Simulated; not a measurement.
# NaNiO2: magnetic states

Aim: for NaNiO2, compare magnetic states; the runs are relaxing the atoms and single point.

Program: an electronic-structure code. Level of theory: DFT PBE+U, scalar-relativistic, plane waves, PAW. These are calculated values, not measurements.

## 1. The structure to begin with

The structure is monoclinic, space group C2/m (No. 12). Conventional cell: a = 5.309 Å, b = 2.841 Å, c = 5.567 Å, α = 90.00°, β = 110.45°, γ = 90.00°. Na (site symmetry 2/m) has 6 O at 2.28 to 2.33 Å as nearest neighbours. Ni (site symmetry 2/m) has 6 O at 1.94 to 2.16 Å as nearest neighbours. O (site symmetry m) is surrounded by 3 Ni at 1.94 to 2.16 Å and 3 Na at 2.28 to 2.33 Å.

Cell or atoms stand a little off a more symmetric structure (R-3m at a tolerance of 0.3 Å), so results at this geometry aren't those of that ideal crystal.

Coordinates:

```cif
data_structure
_symmetry_space_group_name_H-M 'P 1'
_symmetry_Int_Tables_number 1
_cell_length_a 3.0106
_cell_length_b 3.0106
_cell_length_c 5.5670
_cell_angle_alpha 107.941
_cell_angle_beta 107.941
_cell_angle_gamma 56.313
_cell_volume 39.34
loop_
_atom_site_label
_atom_site_type_symbol
_atom_site_fract_x
_atom_site_fract_y
_atom_site_fract_z
_atom_site_occupancy
Na1 Na 0.50000 0.50000 0.50000 1
Ni1 Ni 0.00000 0.00000 0.00000 1
O1 O 0.27800 0.27800 0.79500 1
O2 O 0.72200 0.72200 0.20500 1
```

The structure rests on an entry of the Crystallography Open Database; cell or positions may have been set otherwise for this series.

## 2. Relaxing the atoms: NaNiO2, moments +

Contents of input.yaml:

```yaml
crystal:
  lattice:
    - [2.65435, -1.42065, 0.0]
    - [2.65435, 1.42065, 0.0]
    - [-1.9450532801, 0.0, 5.2161534427]
  atoms:
    - { symbol: Na, position: [0.5, 0.5, 0.5] }
    - { symbol: Ni, position: [0.0, 0.0, 0.0], spin: 1.0 }
    - { symbol: O, position: [0.278, 0.278, 0.795] }
    - { symbol: O, position: [0.722, 0.722, 0.205] }
magnetization:
  spin_polarized: true
scf:
  occupations: { method: gaussian, width: 0.02 }
output:
  forces: true
  stress: true
  populations: true
  write_density: true
  write_potential: true
  elf: true
  volumetric_format: npy
hamiltonian:
  hubbard: { sites: [{ species: Ni, l: d, u_eff: 4.0 }] }
  xc: pbe
relax:
  f_tol: 0.003
kpoints:
  mp_grid: { grid: [12, 12, 6] }
```

Launch:

```bash
$ dft run input.yaml --threads 2 --pin off --max-ram 6144MiB --backend cpu --events-out ev --progress --plain --runs-dir out
```

What it wrote:

```text
[... 1 line left out ...]
Warning: RAYON_NUM_THREADS=2 ignored (pool sized by the plan → 2); use --threads N
Na: projections on atomic orbitals take those of the free atom [He] 2s2 2p6 3s1, of charge +0.00 (hamiltonian.pseudopotentials.projection_atoms); the dataset's partial waves leave at most 1.8e-8 of an orbital's norm unspanned inside its sphere
Ni: projections on atomic orbitals take those of the free atom [Ne] 3s2 3p6 3d8 4s2, of charge +0.00 (hamiltonian.pseudopotentials.projection_atoms); the dataset's partial waves leave at most 1.6e-6 of an orbital's norm unspanned inside its sphere
O: projections on atomic orbitals take those of the free atom [He] 2s2 2p4, of charge +0.00 (hamiltonian.pseudopotentials.projection_atoms); the dataset's partial waves leave at most 1.9e-8 of an orbital's norm unspanned inside its sphere
Engine: dft, x86_64-unknown-linux-gnu
Pseudopotentials: kind: paw
Pseudopotential: Na, paw, valence charge 9, recommended cutoff 420 eV (normal), Na.paw
Pseudopotential: Ni, paw, valence charge 18, recommended cutoff 420 eV (normal), Ni.paw
Pseudopotential: O, paw, valence charge 6, recommended cutoff 420 eV (normal), O.paw
Functional definition: PBE
  parameter kappa = 0.804
  parameter beta = 0.06672455060314922
  exchange = pbe_x(kappa = kappa, mu = beta*pi^2/3)
  correlation = pbe_c(beta = beta)
Crystal: 4 atoms, lattice volume = 39.339 Å³
Basis set: ecut = 420 eV, 759 PW (Γ), exchange–correlation on 48×48×80 points (8 copies of the dense FFT grid, shifted against one another)
Bands: 24, of which v1, the nominal top of the filled ones, is band 20 counted from 1 (19 counted from 0)
Symmetry: 4 space group operations
Space group: C2/m (ITA 12), of the structure as read, at distance tolerance 3.4e-5 Å
Magnetic group: BNS 12.58 (UNI 65), of the structure as read, at distance tolerance 3.4e-5 Å
k-points: 242 of 864
Non-local potential: Na, projectors of the file, l = 0: 3, l = 1: 2, l = 2: 1
Non-local potential: Ni, projectors of the file, l = 0: 3, l = 1: 2, l = 2: 3, l = 3: 1
Non-local potential: O, projectors of the file, l = 0: 2, l = 1: 2, l = 2: 1
PAW form: soft (Blöchl's): semilocal exchange-correlation on the pseudo side does not see the compensation charge
PAW one-centre angular grid: Na, 110 points (default); XC on 64 Gauss nodes
PAW one-centre angular grid: Ni, 590 points (default); XC on 64 Gauss nodes
PAW one-centre angular grid: O, 110 points (default); XC on 64 Gauss nodes
Initial density: superposition of atomic densities (chi_scale 0.1, normalization cell, long waves kept (reshape's long-wave potential 0.09 eV rms))
Starting moments: Σ|m| = 1 μB on 1 of 4 sites
Initial wavefunctions: pseudopotential atomic-orbital guess
Functional: x = pbe(κ = 0.804, μ = 0.2195149727645171), c = pbe(β = 0.06672455060314922)
SCF iter   1: F=—  HF=-8462.065288 eV  |F-HF|=—  |Δ(HF+E_count)|=         —  Δρ=2.14e-1 (↑1.15e-1 ↓2.14e-1)  dr2=3.14e1  dr2_m=1.02e0  M=0.548 μB ∫|m|=0.551 μB  β_m=0.30  ethr=3.10e-3  ⟨swp⟩=5.0  Hψ=44825  notcnv=0
preconditioner: auto → Kerker (q_TF=auto, 2.724 Å⁻¹)  [metal: Δε(μ)=0.001 eV  Ē_g=16.665 eV  σ=0.020 eV  W_gap=0.03  n_scr=16 (ndim 8)  ℏωp=31.9 eV  f_vac=0.000  D(μ)=3.45/eV (n_scr^D=36)]
spin=Collinear: Kerker preconditioning applied to the charge; magnetization (m = ρ↑ − ρ↓) channel mixes plain (no charge-response kernel on spin).
SCF iter   2: F=—  HF=-8458.520057 eV  |F-HF|=—  |Δ(HF+E_count)|=    3.55e0  Δρ=7.08e-2 (↑6.31e-2 ↓7.08e-2)  dr2=2.71e0  dr2_m=2.54e-1  M=1.000 μB ∫|m|=1.022 μB  β_m=1.00  ethr=3.10e-3  ⟨swp⟩=3.2  Hψ=30315  notcnv=0  defer=171
preconditioner: auto → none  [insulator: Δε(μ)=0.028 eV  Ē_g=16.062 eV  σ=0.020 eV  W_gap=0.66  n_scr=16 (ndim 8)  ℏωp=31.9 eV  f_vac=0.000  D(μ)=0.24/eV (n_scr^D=0)  ε∞_Penn≈4.9]
SCF iter   3: F=—  HF=-8458.314361 eV  |F-HF|=—  |Δ(HF+E_count)|=   2.06e-1  Δρ=2.79e-2 (↑2.73e-2 ↓2.79e-2)  dr2=3.76e-1  dr2_m=4.31e-3  M=1.000 μB ∫|m|=1.040 μB  β_m=0.30  ethr=3.10e-3  ⟨swp⟩=2.9  Hψ=25170  notcnv=0  defer=239
[... 81 lines left out ...]
    - { symbol: O, position: [0.28588812648586387, 0.28588812648586387, 0.8008613652217259] }
    - { symbol: O, position: [0.7141118735141363, 0.7141118735141363, 0.19913863477827443] }
--- Löwdin populations: 4 sites ---
  site symbol       q [e]    m [muB]
     0     Na      8.2657     0.0045
     1     Ni     16.7903     0.8902
     2      O      6.8953     0.0515
     3      O      6.8953     0.0515
  spilling = 0.003934 (of n_electrons = 39.000000)
--- Search for a lower minimum behind the relaxation: the rows below count on from the relaxation's ---
[... 3 lines left out ...]
spin=Collinear: Kerker preconditioning applied to the charge; magnetization (m = ρ↑ − ρ↓) channel mixes plain (no charge-response kernel on spin).
[... 7 lines left out ...]
spin-set hold released at iteration 7 (site moments contracting): the magnetisation degrees of freedom join the quasi-Newton model from the next iteration; the mixer history was flushed
[... 15 lines left out ...]
SCF 1 converged in 19 iterations: F = -8458.995340 eV  dr2 = 8.97e-8
Symmetry: 2 space group operations
k-points: 436 of 864
[... 3 lines left out ...]
spin=Collinear: Kerker preconditioning applied to the charge; magnetization (m = ρ↑ − ρ↓) channel mixes plain (no charge-response kernel on spin).
[... 5 lines left out ...]
SCF 2 converged in 5 iterations: F = -8458.995340 eV  dr2 = 1.38e-8
[... 6 lines left out ...]
SCF 3 converged in 5 iterations: F = -8458.995340 eV  dr2 = 2.10e-8
a single-point calculation of the run's input, under the relaxation's own `scf.mixing.negative_modes` where the relaxation goes by `scf.lower_state_search: light` itself or types `scf.max_iter`, was made at the relaxed geometry, from the atoms, in 29 SCF iterations in all. It converged +0.0 meV from the relaxation's final energy, with moments (0.00, 0.89, 0.03, 0.03 Bohr magnetons, atom by atom), which does not count as lower, and the relaxation's result stands. No further magnetic order was relaxed to its end, and one can end lower (see `relax.adjacent_minimum`).
SCF converged after 8 iterations
Magnetization: 1.0000 μB (20.0000 up, 19.0000 down)
Absolute magnetization: 1.1293 μB (∫|ρ↑−ρ↓|, with the PAW one-centre terms)
Spin contamination: 0.0315 ħ² per cell (⟨S²⟩ above its minimum at these occupations)
Per-site moments (μB) at R_I (Å): [(0.002230769599025253, 0.9541717198432598), (0.8852224190783027, 0.7890191822343398), (0.032811811016676316, 0.7890191822343398), (0.03281181101667614, 0.7890191822343402)]
Free energy (F): -8458.995340 eV
Harris-Foulkes:  -8458.995340 eV  (|F-HF|=5.18e-9)
Internal energy: -8458.995340 eV  (E = F + TS)
E sigma→0 (E₀):  -8458.995340 eV
Fermi energy:    9.615818 eV
--- Per-component energies (eV) ---
  E_band       = -595.294000
  E_kinetic    = 748.301391
  E_local      = -6224.860288  (includes V_loc(G=0)·N_el)
  E_nonlocal   = 845.100800
  E_hartree    = 2511.447983
  E_xc         = -271.215169
  E_vxc        = -347.592738  (∫ρ·V_xc dr)
  E_hubbard    = 1.419678  (on-site DFT+U / exact-exchange correction)
  E_vhub       = -13.627298  (the Hubbard potential's part of the band-sum identity)
  E_paw        = -2203.634177  (= ΣΔE_a)
  E_vpaw       = -625.512706  (= ΣTr[D̂ρ^β])
  E_aug_tail   = 0.005057  (compensation charges beyond the density's cutoff)
  E_ewald      = -3865.560615
  E_smearing   = -0.000000  (= −TS)
  E_closure    = 0.000000  (closes the sum)
  Σ components = -8458.995340   (vs F -8458.995340, Δ=0.00e0)
--- Forces (eV/Å), atoms counted from 1 ---
  atom   1  Na     0.00000000     0.00000000     0.00000000
  atom   2  Ni    -0.00000000     0.00000000    -0.00000000
  atom   3  O      0.00058251     0.00000000     0.00051280
  atom   4  O     -0.00058251     0.00000000    -0.00051280
  max |Σ_I F_I| component: 0.00e0 eV/Å
--- Stress (GPa, compression-positive) ---
        6.369315       0.000000      -0.311296
        0.000000       5.337823      -0.000000
       -0.311432      -0.000000       4.194367
  P = ⅓ Tr σ = 5.3005 GPa (53.005 kbar)
--- Band table (eV; the first three rows and the last of 484) ---
[... band rows left out ...]
--- Relaxed structure (4 steps of the walk, 4 accepted, 0 SCFs on fresh bases) ---
  F+E_penalty+E_count = -8458.99533967 eV   max|allowed force component| = 5.825e-4 eV/Å
  atoms:
    - { symbol: Na, position: [0.5000000000000001, 0.5000000000000001, 0.5000000000000001] }
    - { symbol: Ni, position: [1.218493497802316e-19, 1.218493497802316e-19, 3.3256757015163133e-19] }
    - { symbol: O, position: [0.28588812648586387, 0.28588812648586387, 0.8008613652217259] }
    - { symbol: O, position: [0.7141118735141363, 0.7141118735141363, 0.19913863477827443] }
--- Löwdin populations: 4 sites ---
  site symbol       q [e]    m [muB]
     0     Na      8.2657     0.0045
     1     Ni     16.7903     0.8902
     2      O      6.8953     0.0515
     3      O      6.8953     0.0515
  spilling = 0.003934 (of n_electrons = 39.000000)
```

It took 5.3 min on 2 threads of Intel Xeon Platinum 8488C (Sapphire Rapids), shared host; peak memory 2.4 GiB.

Step by step:

| step | energy from step 1 (eV/cell) | largest force component (eV/Å) |
| --- | --- | --- |
| 1 | 0.0000 | 0.6026 |
| 2 | -0.0189 | 0.3134 |
| 3 | -0.0285 | 0.0309 |
| 4 | -0.0287 | 0.0006 |
| 4 | -0.0287 | 0.0006 |

Step 1 is the start.

Per atom:

```tsv
atom	moment in the atom's sphere (μB)	Löwdin electrons
Na1	0.00	8.27
Ni2	0.89	16.79
O3	0.03	6.90
O4	0.03	6.90
```

The Löwdin counts miss 0.15 of the 39 electrons, which the atomic orbitals do not span, so they are no charges.

Axes a, b and c in the maps are those of this run's conventional cell (a, b, c = 5.309, 2.841, 5.567 Å).

Density in a lattice plane of the grid's cell (edges 5.31 and 5.57 Å, at 0.000 of the third edge), which holds Na and Ni and O.

Values in e/Å³, 12 rows by 12 columns:
```
12.18  1.55  0.44  1.15  1.92  0.93  0.26  0.12  0.09  0.15  0.89  7.75
 0.46  0.31  1.26  5.92  5.91  1.58  0.22  0.07  0.07  0.14  0.32  0.63
 0.12  0.33  2.01  5.99  3.98  0.69  0.11  0.05  0.07  0.11  0.13  0.13
 0.07  0.23  0.77  1.18  0.58  0.18  0.16  0.19  0.10  0.06  0.05  0.05
 0.05  0.10  0.18  0.18  0.14  0.86  6.62  4.36  0.30  0.04  0.03  0.03
 0.03  0.04  0.05  0.05  0.24  7.45 20.77  7.45  0.24  0.05  0.05  0.04
 0.05  0.03  0.03  0.04  0.30  4.36  6.62  0.86  0.14  0.18  0.18  0.10
 0.07  0.05  0.05  0.06  0.10  0.19  0.16  0.18  0.58  1.18  0.77  0.23
 0.12  0.13  0.13  0.11  0.07  0.05  0.11  0.69  3.98  5.99  2.01  0.33
 0.46  0.63  0.32  0.14  0.07  0.07  0.22  1.58  5.91  5.92  1.26  0.31
12.18  7.75  0.89  0.15  0.09  0.12  0.26  0.93  1.92  1.15  0.44  1.55
60.47 13.39  0.71  0.21  0.27  0.28  0.24  0.28  0.27  0.21  0.71 13.39
```
Columns run along the first of these edges and rows up along the second, over one cell in 12 and 12 even steps from the bottom left corner. Atoms in the plane (fractional): Na at (0.50, 0.50), Ni at (0.00, 0.00), O at (0.29, 0.80), O at (0.71, 0.20).

ELF in the same plane.

Ten even steps from '0' (0.01) to '9' (0.86):
```
6421146775310000012356
4211699888620000011334
2126996578631000001123
1148973488630000000111
1269987898510000000011
1379999995100000000000
0368999841023310000000
0136786201577640000000
0012331015645651000000
0000000056313650000000
0000000156546510133210
0000000046775102687631
0000000013320148999863
1000000000001599999973
1110000000015898789962
1111000000036884379841
2321100000136875699621
4433110000026888996112
6653210000013577641124
8642112332111233211246
```
Columns run along the first of these edges and rows up along the second, over one cell in 22 and 20 even steps from the bottom left corner. Atoms in the plane (fractional): Na at (0.50, 0.50), Ni at (0.00, 0.00), O at (0.29, 0.80), O at (0.71, 0.20).

Both are smooth fields of the valence electrons: close to the nuclei they are not physical.

Spin density (up less down) in a lattice plane of the grid's cell (edges 5.31 and 5.57 Å, at 0.000 of the third edge), which holds Na and Ni and O.

Ten even steps from ' ' (-0.06 e/Å³) to '@' (3.86 e/Å³):
```
++++::                                    --
  ..                                        
                                            
                                            
                                            
                                            
                                            
                                            
                                            
                                            
                                            
                                            
                                            
                                            
                                            
                                            
                                            
                                          ..
++--                                    ::++
@@##::                                  ::##
```
Columns run along the first of these edges and rows up along the second, over one cell in 22 and 20 even steps from the bottom left corner. Atoms in the plane (fractional): Na at (0.50, 0.50), Ni at (0.00, 0.00), O at (0.29, 0.80), O at (0.71, 0.20).

Outside the cores ELF peaks at 0.87 in the shell around O, 0.6 Å from O.

## 3. Single point: moments +−

It takes the final geometry of step 2: starting moments are set anew; a supercell is built; starting moments are set anew.

Contents of input.yaml:

```yaml
crystal:
  lattice:
    - [2.65435, -1.42065, 0.0]
    - [2.65435, 1.42065, 0.0]
    - [-3.8901065602, 0.0, 10.4323068854]
  atoms:
    - { symbol: Na, position: [0.5, 0.5, 0.25] }
    - { symbol: Na, position: [0.5, 0.5, 0.75] }
    - { symbol: Ni, position: [0.0, 0.0, 0.0], spin: 1.0 }
    - { symbol: Ni, position: [0.0, 0.0, 0.5], spin: -1.0 }
    - { symbol: O, position: [0.2858881265, 0.2858881265, 0.4004306826] }
    - { symbol: O, position: [0.2858881265, 0.2858881265, 0.9004306826] }
    - { symbol: O, position: [0.7141118735, 0.7141118735, 0.0995693174] }
    - { symbol: O, position: [0.7141118735, 0.7141118735, 0.5995693174] }
magnetization:
  spin_polarized: true
scf:
  occupations: { method: gaussian, width: 0.02 }
  convergence: { dr2_threshold: 1.0e-10 }
output:
  forces: true
  stress: true
  populations: true
hamiltonian:
  hubbard: { sites: [{ species: Ni, l: d, u_eff: 4.0 }] }
  xc: pbe
kpoints:
  mp_grid: { grid: [12, 12, 3] }
```

Launch:

```bash
$ dft run input.yaml --threads 2 --pin off --max-ram 6144MiB --backend cpu --events-out ev --progress --plain --runs-dir out
```

What it wrote, shortened:

```text
Warning: RAYON_NUM_THREADS=2 ignored (pool sized by the plan → 2); use --threads N
Na: projections on atomic orbitals take those of the free atom [He] 2s2 2p6 3s1, of charge +0.00 (hamiltonian.pseudopotentials.projection_atoms); the dataset's partial waves leave at most 1.8e-8 of an orbital's norm unspanned inside its sphere
Ni: projections on atomic orbitals take those of the free atom [Ne] 3s2 3p6 3d8 4s2, of charge +0.00 (hamiltonian.pseudopotentials.projection_atoms); the dataset's partial waves leave at most 1.6e-6 of an orbital's norm unspanned inside its sphere
O: projections on atomic orbitals take those of the free atom [He] 2s2 2p4, of charge +0.00 (hamiltonian.pseudopotentials.projection_atoms); the dataset's partial waves leave at most 1.9e-8 of an orbital's norm unspanned inside its sphere
[...]
[... 1 set-up line as earlier in the session ...]
[...]
  atom   3  Ni     0.00000000     0.00000000     0.00000000
  atom   4  Ni    -0.00000000     0.00000000    -0.00000000
  atom   5  O      0.00171742     0.00000000     0.00272315
  atom   6  O      0.00171641     0.00000000     0.00272082
  atom   7  O     -0.00171641     0.00000000    -0.00272082
  atom   8  O     -0.00171742     0.00000000    -0.00272315
[...]
--- Stress (GPa, compression-positive) ---
        6.370696       0.000000      -0.330612
        0.000000       5.292680      -0.000000
       -0.330613      -0.000000       4.182408
  P = ⅓ Tr σ = 5.2819 GPa (52.819 kbar)
--- Band table (eV; the first three rows and the last of 242) ---
[...]
Occupation matrices written to <dir>
--- Löwdin populations: 8 sites ---
  site symbol       q [e]    m [muB]
     0     Na      8.2657     0.0000
     1     Na      8.2657     0.0000
     2     Ni     16.7905     0.8870
     3     Ni     16.7905    -0.8870
     4      O      6.8952    -0.0525
     5      O      6.8952     0.0525
     6      O      6.8952     0.0525
     7      O      6.8952    -0.0525
  spilling = 0.003933 (of n_electrons = 78.000000)
```

Run time: 73 s. Hardware: 2 threads of Intel Xeon Platinum 8488C (Sapphire Rapids), shared host; peak memory 1.2 GiB.

Site by site:

```tsv
atom	moment in the atom's sphere (μB)	Löwdin electrons
Na1	0.00	8.27
Na2	0.00	8.27
Ni3	0.88	16.79
Ni4	-0.88	16.79
O5	-0.03	6.90
O6	0.03	6.90
O7	0.03	6.90
O8	-0.03	6.90
```

The Löwdin counts miss 0.31 of the 78 electrons, which the atomic orbitals do not span, so they are no charges.

## 4. Single point: moments ++

It takes the final geometry of step 2: starting moments are set anew; a supercell is built; starting moments are set anew.

input.yaml, as its differences from that of step 3:

```diff
@@ -9,3 +9,3 @@
     - { symbol: Ni, position: [0.0, 0.0, 0.0], spin: 1.0 }
-    - { symbol: Ni, position: [0.0, 0.0, 0.5], spin: -1.0 }
+    - { symbol: Ni, position: [0.0, 0.0, 0.5], spin: 1.0 }
     - { symbol: O, position: [0.2858881265, 0.2858881265, 0.4004306826] }
```

Launch:

```bash
$ dft run input.yaml --threads 2 --pin off --max-ram 6144MiB --backend cpu --events-out ev --progress --plain --runs-dir out
```

What it wrote, shortened:

```text
[...]
an SCF from another whole filling of 2 corrected shells (2 electrons), with 4 of the crystal's symmetry operations given up (218 k-points in place of 121), reached no lower state that the run goes on to. This is no proof of a minimum. Whole fillings of corrected shells: 2 of 2 tried, 0 [...]
SCF converged after 20 iterations
Magnetization: 2.0000 μB (40.0000 up, 38.0000 down)
Absolute magnetization: 2.2581 μB (∫|ρ↑−ρ↓|, with the PAW one-centre terms)
Spin contamination: 0.0630 ħ² per cell (⟨S²⟩ above its minimum at these occupations)
[...]
Free energy (F): -16917.990679 eV
[...]
E sigma→0 (E₀):  -16917.990679 eV
Fermi energy:    9.615772 eV
[...]
--- Forces (eV/Å), atoms counted from 1 ---
  atom   1  Na     0.00000000     0.00000000     0.00000000
  atom   2  Na     0.00000000     0.00000000     0.00000000
  atom   3  Ni     0.00000000     0.00000000    -0.00000000
  atom   4  Ni     0.00000000     0.00000000    -0.00000000
  atom   5  O      0.00060745     0.00000000     0.00054392
  atom   6  O      0.00060745     0.00000000     0.00054392
  atom   7  O     -0.00060745    -0.00000000    -0.00054392
  atom   8  O     -0.00060745    -0.00000000    -0.00054392
[...]
--- Stress (GPa, compression-positive) ---
        6.368891       0.000000      -0.311474
        0.000000       5.337398      -0.000000
       -0.311495      -0.000000       4.194330
  P = ⅓ Tr σ = 5.3002 GPa (53.002 kbar)
--- Band table (eV; the first three rows and the last of 242) ---
[...]
Occupation matrices written to <dir>
--- Löwdin populations: 8 sites ---
  site symbol       q [e]    m [muB]
     0     Na      8.2657     0.0045
     1     Na      8.2657     0.0045
     2     Ni     16.7903     0.8902
     3     Ni     16.7903     0.8902
     4      O      6.8953     0.0514
     5      O      6.8953     0.0514
     6      O      6.8953     0.0514
     7      O      6.8953     0.0514
  spilling = 0.003934 (of n_electrons = 78.000000)
```

Wall time 10 min (2 threads of Intel Xeon Platinum 8488C (Sapphire Rapids), shared host); peak memory 4.6 GiB.

Site by site:

```tsv
atom	moment in the atom's sphere (μB)	Löwdin electrons
Na1	0.00	8.27
Na2	0.00	8.27
Ni3	0.89	16.79
Ni4	0.89	16.79
O5	0.03	6.90
O6	0.03	6.90
O7	0.03	6.90
O8	0.03	6.90
```

The Löwdin counts miss 0.31 of the 78 electrons, which the atomic orbitals do not span, so they are no charges.

(Part 1 of 2 ends here.)
